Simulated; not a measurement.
# NaCuP: one candidate of a structure search, part 2 of 3

Where does this trial cell of NaCuP go when cell and atoms are let free?

DFT PBE, scalar-relativistic, plane waves, PAW.

**3. Relaxation on the finer mesh**

Edit input.yaml of step 2 so:

```diff
@@ -15,3 +15,3 @@
 kpoints:
-  mp_grid: { grid: [6, 6, 4] }
+  mp_grid: { grid: [12, 12, 6] }
 hamiltonian:
@@ -20,3 +20,2 @@
   occupations: { method: gaussian, width: 0.1 }
-  lower_state_search: "off"
 output:
@@ -25 +24,10 @@
   eigenvalues: true
+  write_density: true
+  write_potential: true
+  elf: true
+  volumetric_format: npy
+relax:
+  adjacent_minimum: "off"
+  f_tol: 0.01
+  max_steps: 80
+  cell: { stress_tol: 0.05 }
```

Started as:

```
dft run input.yaml --threads 1 --pin off --max-ram 2048MiB --backend cpu --events-out ev --progress --plain --runs-dir out
```

Standard output:

```text
Warning: RAYON_NUM_THREADS=1 ignored (pool sized by the plan → 1); use --threads N
Engine: dft, aarch64-unknown-linux-gnu
Pseudopotentials: kind: paw
Pseudopotential: Na, paw, valence charge 9, recommended cutoff 420 eV (normal), Na.paw
Pseudopotential: Cu, paw, valence charge 19, recommended cutoff 420 eV (normal), Cu.paw
Pseudopotential: P, paw, valence charge 5, recommended cutoff 420 eV (normal), P.paw
Functional definition: PBE
  parameter kappa = 0.804
  parameter beta = 0.06672455060314922
  exchange = pbe_x(kappa = kappa, mu = beta*pi^2/3)
  correlation = pbe_c(beta = beta)
Crystal: 6 atoms, lattice volume = 104.730 Å³
Basis set: ecut = 420 eV, 2033 PW (Γ), exchange–correlation on 60×60×96 points (8 copies of the dense FFT grid, shifted against one another)
Bands: 40, of which v1, the nominal top of the filled ones, is band 33 counted from 1 (32 counted from 0)
Symmetry: 24 space group operations
Space group: P63/mmc (ITA 194), of the structure as read, at distance tolerance 4.7e-5 Å
k-points: 76 of 864
Non-local potential: Na, projectors of the file, l = 0: 3, l = 1: 2, l = 2: 1
Non-local potential: Cu, projectors of the file, l = 0: 3, l = 1: 2, l = 2: 3, l = 3: 1
Non-local potential: P, projectors of the file, l = 0: 2, l = 1: 2, l = 2: 2
PAW form: soft (Blöchl's): semilocal exchange-correlation on the pseudo side does not see the compensation charge
PAW one-centre angular grid: Na, 110 points (default); XC on 64 Gauss nodes
PAW one-centre angular grid: Cu, 590 points (default); XC on 64 Gauss nodes
PAW one-centre angular grid: P, 110 points (default); XC on 64 Gauss nodes
Initial density: superposition of atomic densities (neutral atoms: chi_scale 0, normalization atom), corrected by the library's trained network
Initial wavefunctions: pseudopotential atomic-orbital guess
Functional: x = pbe(κ = 0.804, μ = 0.2195149727645171), c = pbe(β = 0.06672455060314922)
SCF iter   1: F=—  HF=-17735.185430 eV  |F-HF|=—  |Δ(HF+E_count)|=         —  Δρ=5.01e-3  dr2=2.23e-2  ethr=1.77e-3  ⟨swp⟩=6.7  Hψ=12326  notcnv=0  defer=29
preconditioner: auto → Kerker (q_TF=auto, 2.526 Å⁻¹)  [metal: Δε(μ)=0.008 eV  Ē_g=12.628 eV  σ=0.100 eV  W_gap=0.05  n_scr=22 (ndim 8)  ℏωp=24.6 eV  f_vac=0.000  D(μ)=3.99/eV (n_scr^D=34)]
SCF iter   2: F=—  HF=-17735.181919 eV  |F-HF|=—  |Δ(HF+E_count)|=   3.51e-3  Δρ=1.30e-3  dr2=2.65e-3  ethr=3.38e-5  ⟨swp⟩=2.0  Hψ=5220  notcnv=0  defer=43
SCF iter   3: F=—  HF=-17735.181365 eV  |F-HF|=—  |Δ(HF+E_count)|=   5.54e-4  Δρ=9.55e-4  dr2=1.37e-3  ethr=4.01e-6  ⟨swp⟩=2.0  Hψ=4100  notcnv=0  defer=43
SCF iter   4: F=—  HF=-17735.181224 eV  |F-HF|=—  |Δ(HF+E_count)|=   1.41e-4  Δρ=2.72e-4  dr2=1.04e-4  ethr=2.07e-6  ⟨swp⟩=2.2  Hψ=3816  notcnv=0  defer=43
SCF iter   5: F=—  HF=-17735.181245 eV  |F-HF|=—  |Δ(HF+E_count)|=   2.08e-5  Δρ=1.25e-4  dr2=2.29e-5  ethr=1.57e-7  ⟨swp⟩=2.2  Hψ=4157  notcnv=0  defer=43
SCF iter   6: F=—  HF=-17735.181260 eV  |F-HF|=—  |Δ(HF+E_count)|=   1.43e-5  Δρ=3.13e-5  dr2=1.35e-6  ethr=3.47e-8  ⟨swp⟩=2.0  Hψ=4071  notcnv=0  defer=43
SCF iter   7: F=—  HF=-17735.181260 eV  |F-HF|=—  |Δ(HF+E_count)|=   4.40e-7  Δρ=1.25e-5  dr2=2.39e-7  ethr=2.04e-9  ⟨swp⟩=2.0  Hψ=4772  notcnv=0  defer=43
SCF iter   8: F=-17735.181260 eV  HF=-17735.181260 eV  |F-HF|=2.01e-8  |Δ(HF+E_count)|=   2.62e-8  Δρ=5.57e-6  dr2=3.36e-8  ethr=1.52e-10  ⟨swp⟩=14.3  Hψ=22820  notcnv=0
SCF 1 converged in 8 iterations: F = -17735.181260 eV  dr2 = 3.36e-8
relax step   1: F+E_penalty+E_count = -17735.18125997 eV  Δ(F+E_penalty+E_count) = +0.000e0 eV  max|allowed force component| = 1.264e-16 eV/Å  Δτ_max = 0.0000 Å  P = -3.395 GPa  Ω = 104.730 Å³  (8 SCF iters, dr2 threshold 1.00e-7 eV, accepted)
Crystal: 6 atoms, lattice volume = 103.430 Å³
Basis set: ecut = 420 eV, 2027 PW (Γ), exchange–correlation on 60×60×96 points (8 copies of the dense FFT grid, shifted against one another)
Initial density: handed on by an earlier stage of this run
Initial wavefunctions: those handed on with the density
iter 1 solved again at ethr=1.44e-4 eV; its pass at ethr=3.10e-3 eV (dr2=9.53e-2 eV) is discarded
SCF iter   1: F=—  HF=-17735.373825 eV  |F-HF|=—  |Δ(HF+E_count)|=         —  Δρ=1.12e-2  dr2=9.63e-2  ethr=1.44e-4  ⟨swp⟩=2.1  Hψ=16666  notcnv=0
preconditioner: auto → Kerker (q_TF=auto, 2.531 Å⁻¹)  [metal: Δε(μ)=0.009 eV  Ē_g=12.705 eV  σ=0.100 eV  W_gap=0.05  n_scr=34 (ndim 8)  ℏωp=24.8 eV  f_vac=0.000  D(μ)=5.60/eV (n_scr^D=42)]
SCF iter   2: F=—  HF=-17735.362264 eV  |F-HF|=—  |Δ(HF+E_count)|=   1.16e-2  Δρ=2.55e-3  dr2=7.41e-3  ethr=1.44e-4  ⟨swp⟩=2.0  Hψ=3969  notcnv=0
SCF iter   3: F=—  HF=-17735.360476 eV  |F-HF|=—  |Δ(HF+E_count)|=   1.79e-3  Δρ=1.79e-3  dr2=3.47e-3  ethr=1.12e-5  ⟨swp⟩=2.1  Hψ=3993  notcnv=0
SCF iter   4: F=—  HF=-17735.360056 eV  |F-HF|=—  |Δ(HF+E_count)|=   4.20e-4  Δρ=3.06e-4  dr2=1.15e-4  ethr=5.26e-6  ⟨swp⟩=2.1  Hψ=3611  notcnv=0
SCF iter   5: F=—  HF=-17735.360091 eV  |F-HF|=—  |Δ(HF+E_count)|=   3.48e-5  Δρ=8.38e-5  dr2=1.26e-5  ethr=1.74e-7  ⟨swp⟩=2.0  Hψ=4348  notcnv=0
SCF iter   6: F=—  HF=-17735.360091 eV  |F-HF|=—  |Δ(HF+E_count)|=   1.56e-8  Δρ=3.47e-5  dr2=2.03e-6  ethr=1.90e-8  ⟨swp⟩=2.0  Hψ=4359  notcnv=0
SCF iter   7: F=-17735.360091 eV  HF=-17735.360091 eV  |F-HF|=9.44e-8  |Δ(HF+E_count)|=   2.15e-7  Δρ=1.16e-5  dr2=2.46e-7  ethr=9.09e-10  ⟨swp⟩=12.1  Hψ=28058  notcnv=0
SCF 2 converged in 7 iterations: F = -17735.360091 eV  dr2 = 2.46e-7
relax step   2: F+E_penalty+E_count = -17735.36009091 eV  Δ(F+E_penalty+E_count) = -1.788e-1 eV  max|allowed force component| = 1.203e-16 eV/Å  Δτ_max = 0.0000 Å  P = -1.616 GPa  Ω = 103.430 Å³  energy of the carried Pulay correction = +4.362e-4 eV  (7 SCF iters, dr2 threshold 6.00e-7 eV, accepted)
Crystal: 6 atoms, lattice volume = 102.671 Å³
Basis set: ecut = 420 eV, 2017 PW (Γ), exchange–correlation on 60×60×96 points (8 copies of the dense FFT grid, shifted against one another)
iter 1 solved again at ethr=2.18e-4 eV; its pass at ethr=3.10e-3 eV (dr2=1.44e-1 eV) is discarded
SCF iter   1: F=—  HF=-17735.608118 eV  |F-HF|=—  |Δ(HF+E_count)|=         —  Δρ=1.38e-2  dr2=1.44e-1  ethr=2.18e-4  ⟨swp⟩=2.0  Hψ=16924  notcnv=0
preconditioner: auto → Kerker (q_TF=auto, 2.535 Å⁻¹)  [metal: Δε(μ)=0.002 eV  Ē_g=12.880 eV  σ=0.100 eV  W_gap=0.01  n_scr=34 (ndim 8)  ℏωp=24.9 eV  f_vac=0.000  D(μ)=5.62/eV (n_scr^D=54)]
SCF iter   2: F=—  HF=-17735.591096 eV  |F-HF|=—  |Δ(HF+E_count)|=   1.70e-2  Δρ=3.03e-3  dr2=1.08e-2  ethr=2.18e-4  ⟨swp⟩=2.0  Hψ=4507  notcnv=0
SCF iter   3: F=—  HF=-17735.588316 eV  |F-HF|=—  |Δ(HF+E_count)|=   2.78e-3  Δρ=2.53e-3  dr2=6.48e-3  ethr=1.64e-5  ⟨swp⟩=2.0  Hψ=5516  notcnv=0
SCF iter   4: F=—  HF=-17735.587520 eV  |F-HF|=—  |Δ(HF+E_count)|=   7.96e-4  Δρ=3.91e-4  dr2=2.14e-4  ethr=9.81e-6  ⟨swp⟩=2.1  Hψ=3511  notcnv=0
SCF iter   5: F=—  HF=-17735.587647 eV  |F-HF|=—  |Δ(HF+E_count)|=   1.26e-4  Δρ=1.40e-4  dr2=3.30e-5  ethr=3.24e-7  ⟨swp⟩=2.1  Hψ=4366  notcnv=0
SCF iter   6: F=—  HF=-17735.587648 eV  |F-HF|=—  |Δ(HF+E_count)|=   8.69e-7  Δρ=5.14e-5  dr2=5.52e-6  ethr=5.00e-8  ⟨swp⟩=2.0  Hψ=4045  notcnv=0
SCF iter   7: F=—  HF=-17735.587647 eV  |F-HF|=—  |Δ(HF+E_count)|=   5.88e-8  Δρ=2.00e-5  dr2=6.02e-7  ethr=8.37e-9  ⟨swp⟩=2.0  Hψ=4326  notcnv=0
SCF iter   8: F=-17735.587647 eV  HF=-17735.587647 eV  |F-HF|=1.44e-8  |Δ(HF+E_count)|=   1.08e-7  Δρ=5.39e-6  dr2=3.40e-8  ethr=9.09e-10  ⟨swp⟩=11.6  Hψ=24663  notcnv=0
SCF 3 converged in 8 iterations: F = -17735.587647 eV  dr2 = 3.40e-8
relax step   3: F+E_penalty+E_count = -17735.58764734 eV  Δ(F+E_penalty+E_count) = -2.276e-1 eV  max|allowed force component| = 1.866e-16 eV/Å  Δτ_max = 0.0000 Å  P = +0.573 GPa  Ω = 102.671 Å³  energy of the carried Pulay correction = +8.354e-4 eV  (8 SCF iters, dr2 threshold 6.00e-7 eV, accepted)
[... from here on, the SCF cycles and remarks between the steps are left out ...]
relax step   4: F+E_penalty+E_count = -17735.75631500 eV  Δ(F+E_penalty+E_count) = -1.687e-1 eV  max|allowed force component| = 7.556e-17 eV/Å  Δτ_max = 0.0000 Å  P = +1.112 GPa  Ω = 104.085 Å³  energy of the carried Pulay correction = +7.516e-4 eV  (7 SCF iters, dr2 threshold 6.00e-7 eV, accepted)
relax step   5: F+E_penalty+E_count = -17735.87336311 eV  Δ(F+E_penalty+E_count) = -1.170e-1 eV  max|allowed force component| = 7.401e-17 eV/Å  Δτ_max = 0.0000 Å  P = +0.649 GPa  Ω = 106.410 Å³  energy of the carried Pulay correction = +4.780e-4 eV  (7 SCF iters, dr2 threshold 6.00e-7 eV, accepted)
relax step   6: F+E_penalty+E_count = -17735.90279696 eV  Δ(F+E_penalty+E_count) = -2.943e-2 eV  max|allowed force component| = 1.511e-16 eV/Å  Δτ_max = 0.0000 Å  P = -0.295 GPa  Ω = 108.746 Å³  energy of the carried Pulay correction = +2.104e-4 eV  (7 SCF iters, dr2 threshold 6.00e-7 eV, accepted)
relax step   7: F+E_penalty+E_count = -17735.90598048 eV  Δ(F+E_penalty+E_count) = -3.184e-3 eV  max|allowed force component| = 1.172e-16 eV/Å  Δτ_max = 0.0000 Å  P = +0.012 GPa  Ω = 108.153 Å³  energy of the carried Pulay correction = +2.838e-4 eV  (6 SCF iters, dr2 threshold 6.00e-7 eV, accepted)
relax step   8: F+E_penalty+E_count = -17735.99975887 eV  Δ(F+E_penalty+E_count) = -9.378e-2 eV  max|allowed force component| = 9.406e-17 eV/Å  Δτ_max = 0.0000 Å  P = +1.346 GPa  Ω = 108.153 Å³  stress off target by 3.65e0 GPa  SCF on the basis re-selected at this cell (its energy is not comparable with the rows above)  (11 SCF iters)
relax step   9: F+E_penalty+E_count = -17736.05200152 eV  Δ(F+E_penalty+E_count) = -5.224e-2 eV  max|allowed force component| = 1.388e-16 eV/Å  Δτ_max = 0.0000 Å  P = +0.884 GPa  Ω = 110.376 Å³  energy of the carried Pulay correction = -3.657e-4 eV  (7 SCF iters, dr2 threshold 6.00e-7 eV, accepted)
relax step  10: F+E_penalty+E_count = -17736.08944149 eV  Δ(F+E_penalty+E_count) = -3.744e-2 eV  max|allowed force component| = 7.401e-17 eV/Å  Δτ_max = 0.0000 Å  P = +0.263 GPa  Ω = 113.827 Å³  energy of the carried Pulay correction = -1.227e-3 eV  (8 SCF iters, dr2 threshold 6.00e-7 eV, accepted)
relax step  11: F+E_penalty+E_count = -17736.09061429 eV  Δ(F+E_penalty+E_count) = -1.173e-3 eV  max|allowed force component| = 1.850e-16 eV/Å  Δτ_max = 0.0000 Å  P = -0.078 GPa  Ω = 114.981 Å³  energy of the carried Pulay correction = -1.640e-3 eV  (7 SCF iters, dr2 threshold 6.00e-7 eV, accepted)
relax step  12: F+E_penalty+E_count = -17736.09071530 eV  Δ(F+E_penalty+E_count) = -1.010e-4 eV  max|allowed force component| = 1.789e-16 eV/Å  Δτ_max = 0.0000 Å  P = +0.033 GPa  Ω = 114.837 Å³  energy of the carried Pulay correction = -1.574e-3 eV  (6 SCF iters, dr2 threshold 3.18e-8 eV, accepted)
relax step  13: F+E_penalty+E_count = -17736.09070846 eV  Δ(F+E_penalty+E_count) = +6.844e-6 eV  max|allowed force component| = 1.110e-16 eV/Å  Δτ_max = 0.0000 Å  P = -0.001 GPa  Ω = 114.876 Å³  energy of the carried Pulay correction = -1.592e-3 eV  (6 SCF iters, dr2 threshold 7.11e-9 eV, accepted)
relax step  14: F+E_penalty+E_count = -17736.09328930 eV  Δ(F+E_penalty+E_count) = -2.581e-3 eV  max|allowed force component| = 1.511e-16 eV/Å  Δτ_max = 0.0000 Å  P = +0.013 GPa  Ω = 114.876 Å³  stress off target by 9.01e-2 GPa  SCF on the basis re-selected at this cell (its energy is not comparable with the rows above)  (9 SCF iters)
relax step  15: F+E_penalty+E_count = -17736.09334251 eV  Δ(F+E_penalty+E_count) = -5.321e-5 eV  max|allowed force component| = 7.247e-17 eV/Å  Δτ_max = 0.0000 Å  P = +0.004 GPa  Ω = 115.023 Å³  energy of the carried Pulay correction = -1.744e-5 eV  (6 SCF iters, dr2 threshold 2.03e-8 eV, accepted)
iter 1 solved again at ethr=1.96e-7 eV; its pass at ethr=3.10e-3 eV (dr2=1.29e-4 eV) is discarded
SCF iter   1: F=—  HF=-17736.093327 eV  |F-HF|=—  |Δ(HF+E_count)|=         —  Δρ=4.27e-6  dr2=1.22e-8  ethr=1.96e-7  ⟨swp⟩=3.9  Hψ=21127  notcnv=0
eigensolver tolerance schedule: the retry pair's looser diagonalisation over-reported the residual by 10584.40 of it (diagonalisation noise at 2.03 of the residual, at the tolerance the schedule requests for it); recorded, not acted on — ethr = c·dr2/N_el stays at c = 1.0e-1
preconditioner: auto → LDOS  [metal: Δε(μ)=0.003 eV  Ē_g=12.990 eV  σ=0.100 eV  W_gap=0.02  n_scr=36 (ndim 8)  ℏωp=23.5 eV  f_vac=0.024  D(μ)=3.59/eV (n_scr^D=36)  β→1.0]
SCF iter   2: F=—  HF=-17736.093355 eV  |F-HF|=—  |Δ(HF+E_count)|=   2.81e-5  Δρ=4.41e-6  dr2=1.07e-8  ethr=1.85e-11  ⟨swp⟩=3.8  Hψ=7534  notcnv=0
SCF iter   3: F=—  HF=-17736.093355 eV  |F-HF|=—  |Δ(HF+E_count)|=   2.63e-9  Δρ=2.34e-6  dr2=4.98e-9  ethr=1.63e-11  ⟨swp⟩=2.0  Hψ=5533  notcnv=0
SCF iter   4: F=—  HF=-17736.093355 eV  |F-HF|=—  |Δ(HF+E_count)|=  3.24e-10  Δρ=1.67e-6  dr2=2.10e-9  ethr=7.55e-12  ⟨swp⟩=1.0  Hψ=3041  notcnv=0
SCF iter   5: F=—  HF=-17736.093355 eV  |F-HF|=—  |Δ(HF+E_count)|=  3.71e-10  Δρ=4.41e-7  dr2=1.16e-10  ethr=3.18e-12  ⟨swp⟩=2.0  Hψ=3740  notcnv=0
SCF iter   6: F=-17736.093355 eV  HF=-17736.093355 eV  |F-HF|=0.00e0  |Δ(HF+E_count)|=  2.18e-11  Δρ=5.57e-8  dr2=1.86e-12  ethr=1.00e-12  ⟨swp⟩=7.9  Hψ=15497  notcnv=0
SCF 16 converged in 6 iterations: F = -17736.093355 eV  dr2 = 1.86e-12
relax step  16: F+E_penalty+E_count = -17736.09335468 eV  Δ(F+E_penalty+E_count) = -1.217e-5 eV  max|allowed force component| = 8.327e-17 eV/Å  Δτ_max = 0.0000 Å  P = +0.003 GPa  Ω = 115.023 Å³  stress off target by 8.92e-3 GPa  SCF on the basis re-selected at this cell (its energy is not comparable with the rows above)  (6 SCF iters)
basis re-selected at this cell: Δ(F+E_penalty+E_count) = -1.217e-5 eV, ΔP = -0.000 GPa vs the last step (what re-selecting the basis moved, of the pressure what is left beyond the Pulay correction that the steps carried, after the strain that the cell walked since its last selection, with what the two solves' SCF thresholds leave and, on support functions, any second-order correction that the steps lacked; it is no measure of the basis error at this ecutwfc). This SCF's stress stands 8.92e-3 GPa from its target on what of the cell is left free (relax.cell.stress_tol is 5.00e-2 GPa) and its largest allowed force component is 8.33e-17 eV/Å (relax.f_tol is 1.00e-2 eV/Å): within both
SCF converged after 6 iterations
Free energy (F): -17736.093355 eV
Harris-Foulkes:  -17736.093355 eV  (|F-HF|=0.00e0)
Internal energy: -17736.075408 eV  (E = F + TS)
E sigma→0 (E₀):  -17736.084382 eV
Entropy (-TS):   -0.017946 eV (-2.991 meV/atom)
Fermi energy:    6.348958 eV
--- Per-component energies (eV) ---
  E_band       = -1477.929006
  E_kinetic    = 980.384168
  E_local      = -14194.320229  (includes V_loc(G=0)·N_el)
  E_nonlocal   = 1069.746123
  E_hartree    = 6052.685179
  E_xc         = -380.234927
  E_vxc        = -452.993088  (∫ρ·V_xc dr)
  E_paw        = -4984.014094  (= ΣΔE_a)
  E_vpaw       = -986.116714  (= ΣTr[D̂ρ^β])
  E_aug_tail   = 0.000509  (compensation charges beyond the density's cutoff)
  E_ewald      = -6280.322138
  E_smearing   = -0.017946  (= −TS)
  E_closure    = 0.000000  (closes the sum)
  Σ components = -17736.093355   (vs F -17736.093355, Δ=0.00e0)
--- Forces (eV/Å), atoms counted from 1 ---
  atom   1  Na    -0.00000000     0.00000000     0.00000000
  atom   2  Na    -0.00000000    -0.00000000    -0.00000000
  atom   3  Cu     0.00000000     0.00000000     0.00000000
  atom   4  Cu    -0.00000000    -0.00000000     0.00000000
  atom   5  P      0.00000000     0.00000000     0.00000000
  atom   6  P      0.00000000    -0.00000000     0.00000000
  max |Σ_I F_I| component: 5.55e-17 eV/Å
--- Stress (GPa, compression-positive) ---
        0.000380      -0.000000       0.000000
       -0.000000       0.000380       0.000000
        0.000000       0.000000       0.008917
  P = ⅓ Tr σ = 0.0032 GPa (0.032 kbar)
--- Band table (eV; the first three rows and the last of 76) ---
  k-point 0: bands = ["-106.3358", "-106.3358", "-63.7770", "-63.7770", "-63.7770", "-63.7770", "-63.5406", "-63.5406", "-45.0888", "-45.0887", "-17.0078", "-17.0078", "-17.0074", "-17.0074", "-17.0047", "-16.9988", "-4.4125", "-4.1942", "2.3054", "2.3054", "2.3168", "2.3168", "2.8281", "3.5181", "3.6755", "3.6755", "3.6947", "3.6947", "3.8430", "4.7950", "7.9287", "7.9287", "8.0613", "8.0613", "8.5951", "10.2254", "11.2316", "12.4879", "12.5656", "12.5656"]
  k-point 1: bands = ["-106.3358", "-106.3358", "-63.7770", "-63.7770", "-63.7770", "-63.7770", "-63.5406", "-63.5406", "-45.0888", "-45.0887", "-17.0077", "-17.0077", "-17.0075", "-17.0075", "-17.0043", "-16.9992", "-4.3988", "-4.2098", "2.3062", "2.3062", "2.3160", "2.3160", "2.8931", "3.4970", "3.6768", "3.6768", "3.6935", "3.6935", "3.8624", "4.6591", "7.9373", "7.9373", "8.0521", "8.0521", "8.8097", "10.2178", "11.2045", "12.2451", "12.5714", "12.5714"]
  k-point 2: bands = ["-106.3358", "-106.3358", "-63.7770", "-63.7770", "-63.7770", "-63.7770", "-63.5406", "-63.5406", "-45.0887", "-45.0887", "-17.0077", "-17.0077", "-17.0075", "-17.0075", "-17.0033", "-17.0003", "-4.3606", "-4.2516", "2.3082", "2.3082", "2.3139", "2.3139", "3.0652", "3.4229", "3.6803", "3.6803", "3.6899", "3.6899", "3.9320", "4.3616", "7.9609", "7.9609", "8.0272", "8.0272", "9.3275", "10.1511", "11.1726", "11.7127", "12.5895", "12.5895"]
  k-point 75: bands = ["-106.3358", "-106.3358", "-63.7771", "-63.7771", "-63.7770", "-63.7770", "-63.5406", "-63.5406", "-45.0879", "-45.0879", "-17.0224", "-17.0224", "-17.0223", "-17.0223", "-16.9970", "-16.9970", "-2.9900", "-2.9900", "2.0167", "2.0167", "3.0564", "3.0564", "3.1294", "3.1294", "3.2445", "3.2445", "3.5440", "3.5440", "3.9320", "3.9320", "3.9320", "3.9320", "6.4844", "6.4844", "8.9667", "8.9667", "11.7703", "11.7703", "13.2788", "13.2788"]
--- Relaxed structure (13 steps of the walk, 13 accepted, 3 SCFs on fresh bases) ---
  F+E_penalty+E_count = -17736.09335468 eV   max|allowed force component| = 8.327e-17 eV/Å   (the final SCF, on the basis selected at the relaxed cell)
  cell:  # Å, volume = 115.0227 Å³
    - [3.86795713775483, 2.6439588546432536e-9, 0.0]
    - [-1.9339785711671504, 3.3497491407230493, 0.0]
    - [0.0, 0.0, 8.87748107823825]
  atoms:
    - { symbol: Na, position: [1.562913674129996e-34, 1.9120925082672743e-34, 0.49999999999999994] }
    - { symbol: Na, position: [1.3498457724074881e-34, 1.5857157329672126e-34, -6.885161323384025e-36] }
    - { symbol: Cu, position: [0.6666666666666666, 0.3333333333333333, 0.24999999999999997] }
    - { symbol: Cu, position: [0.33333333333333326, 0.6666666666666665, 0.7500000000000001] }
    - { symbol: P, position: [0.6666666666666666, 0.3333333333333333, 0.7500000000000001] }
    - { symbol: P, position: [0.33333333333333326, 0.6666666666666665, 0.24999999999999997] }
```

Run time: 6 min. Hardware: 1 thread of Arm Neoverse V1, shared host; peak memory 0.56 GiB.

Step by step:

```
step  E - E(step 1) (eV/cell)  largest force component (eV/Å)  pressure (GPa)  volume (Å³)
   1                   0.0000                          0.0000           -3.40       104.73
   2                  -0.1788                          0.0000           -1.62       103.43
   3                  -0.4064                          0.0000            0.57       102.67
   4                  -0.5751                          0.0000            1.11       104.08
   5                  -0.6921                          0.0000            0.65       106.41
   6                  -0.7215                          0.0000           -0.30       108.75
   7                  -0.7247                          0.0000            0.01       108.15
   8                  -0.8185                          0.0000            1.35       108.15
   9                  -0.8707                          0.0000            0.88       110.38
  10                  -0.9082                          0.0000            0.26       113.83
  11                  -0.9094                          0.0000           -0.08       114.98
  12                  -0.9095                          0.0000            0.03       114.84
  13                  -0.9094                          0.0000            0.00       114.88
  14                  -0.9120                          0.0000            0.01       114.88
  15                  -0.9121                          0.0000            0.00       115.02
  16                  -0.9121                          0.0000            0.00       115.02
```

Step 1 is the start. Steps 8, 14, 16 each repeat the geometry before them on a plane-wave basis chosen anew, so the energy can jump there without any move.

|  | before | after | change |
| --- | --- | --- | --- |
| a (Å) | 4.223 | 3.868 | -8.4 % |
| b (Å) | 4.223 | 3.868 | -8.4 % |
| c (Å) | 6.781 | 8.877 | +30.9 % |
| volume (Å³/atom) | 17.45 | 19.17 | +9.8 % |
| shortest distance (Å) | 2.438 | 2.233 | -8.4 % |
| space group (0.01 Å) | P6_3/mmc | P6_3/mmc | same |

The run keeps the 24 symmetry operations of the start, so it could not have lowered the symmetry.

Density in a lattice plane of the grid's cell (edges 3.87 and 8.88 Å, at 0.333 of the third edge), which holds Cu and P.

Ten even steps from ' ' (0.02 e/Å³) to '@' (51.81 e/Å³):
```
                    
                    
                    
                    
                    
                    
                    
                    
                    
                    
                    
                    
                    
            ..::    
            **@@..  
            ....    
                    
                    
                    
                    
```
Columns run along the first of these edges and rows up along the second, over one cell in 10 and 20 even steps from the bottom left corner. Atoms in the plane (fractional): Cu at (0.67, 0.25), P at (0.67, 0.75).

ELF in the same plane.

Values, 12 rows by 6 columns:
```
0.14 0.05 0.15 0.52 0.65 0.52
0.45 0.22 0.46 0.81 0.77 0.80
0.50 0.18 0.50 0.70 0.01 0.66
0.46 0.22 0.46 0.81 0.81 0.81
0.14 0.05 0.14 0.52 0.66 0.52
0.02 0.02 0.02 0.06 0.09 0.06
0.14 0.09 0.14 0.20 0.19 0.19
0.46 0.59 0.46 0.18 0.22 0.18
0.50 0.66 0.49 0.22 0.89 0.24
0.45 0.59 0.46 0.18 0.22 0.18
0.14 0.09 0.15 0.20 0.20 0.19
0.02 0.03 0.02 0.06 0.08 0.06
```
Columns run along the first of these edges and rows up along the second, over one cell in 6 and 12 even steps from the bottom left corner. Atoms in the plane (fractional): Cu at (0.67, 0.25), P at (0.67, 0.75).

Both are smooth fields of the valence electrons: close to the nuclei they are not physical.

Maxima of ELF outside the ion cores: 0.84 on the P–Cu line, 0.8 Å from P; 0.83 beside P, off the lines to its neighbours, 1.0 Å from P.

(Part 2 of 3 ends here.)
